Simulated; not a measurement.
Crystal: Gd2CCl2.

```
Gd Cl C
1.0
     3.76330    0.00000    0.00000
    -1.88165    3.25911    0.00000
     0.00000    0.00000    9.45930
Gd Cl C
2 2 1
Direct
  0.66667 0.33333 0.64525
  0.33333 0.66667 0.35475
  0.66667 0.33333 0.16570
  0.33333 0.66667 0.83430
  0.00000 0.00000 0.50000
```

| Quantity | Value |
| --- | --- |
| Program | unnamed code |
| Task | relaxation of cell and atoms |
| Functional | PBEsol |
| Potentials or basis | built-in PAW |
| Cutoff | 420 eV (not typed: the program's choice for these potentials) |
| k mesh | 8 × 8 × 3 |
| Occupations | fermi-dirac, width 0.05 eV |
| Spin | collinear spin, ferromagnetic start |
| Starting moments | [7.0, 7.0, 0.0, 0.0, 0.0] μB |
| Hubbard terms | Gd f U = 2 eV |

At the start: volume 23.20 Å³/atom.

Where does the relaxation end?

It ends after 9 steps and the volume is 23.11 Å³/atom (-0.4 %); space group P-3m1 (No. 164, to 0.05 Å); moment 14.00 μB per cell.

Step by step:
| step | energy change (eV) | largest force (eV/Å) | volume (Å³) |
| --- | --- | --- | --- |
| 1 | 0.0000 | 0.4530 | 116.02 |
| 2 | -0.0483 | 0.1796 | 112.49 |
| 3 | -0.0523 | 0.0601 | 114.26 |
| 4 | -0.0529 | 0.0005 | 114.32 |
| 5 | -0.0530 | 0.0124 | 114.64 |
| 6 | -0.0529 | 0.0098 | 115.29 |
| 7 | -0.0529 | 0.0020 | 115.54 |
| 8 | -0.0529 | 0.0022 | 115.54 |
| 9 | -0.0529 | 0.0022 | 115.54 |

Final structure:
```
Gd Cl C
1.0
     3.72213    0.00000    0.00000
    -1.86106    3.22346    0.00000
     0.00000    0.00000    9.62989
Gd Cl C
2 2 1
Cartesian
  1.8611 1.0745 6.1781
  0.0000 2.1490 3.4518
  1.8611 1.0745 1.7170
  0.0000 2.1490 7.9129
  0.0000 0.0000 4.8149
```

Caveat: the magnetic or orbital state may not be the lowest; the plane-wave basis is chosen anew once the cell has moved, so the energies of steps on either side of that aren't comparable; this functional lacks dispersion, which binds the layers, so the pressure and a relaxed spacing across them are unreliable; the PAW data sets come from PBE, with cores solved anew for the run's functional, which leaves a small shift of forces and pressure.

The PBEsol+U cell relaxation behind this (5 atoms in its input) needed 2.4 min on 2 threads of AMD EPYC 7R43 (Zen 3), with a peak memory of 0.67 GiB. The command was `dft run input.yaml --threads 2 --pin off --max-ram 5632MiB --backend cpu --events-out ev --progress --plain --runs-dir out`. The host was shared, and the program was a development build.
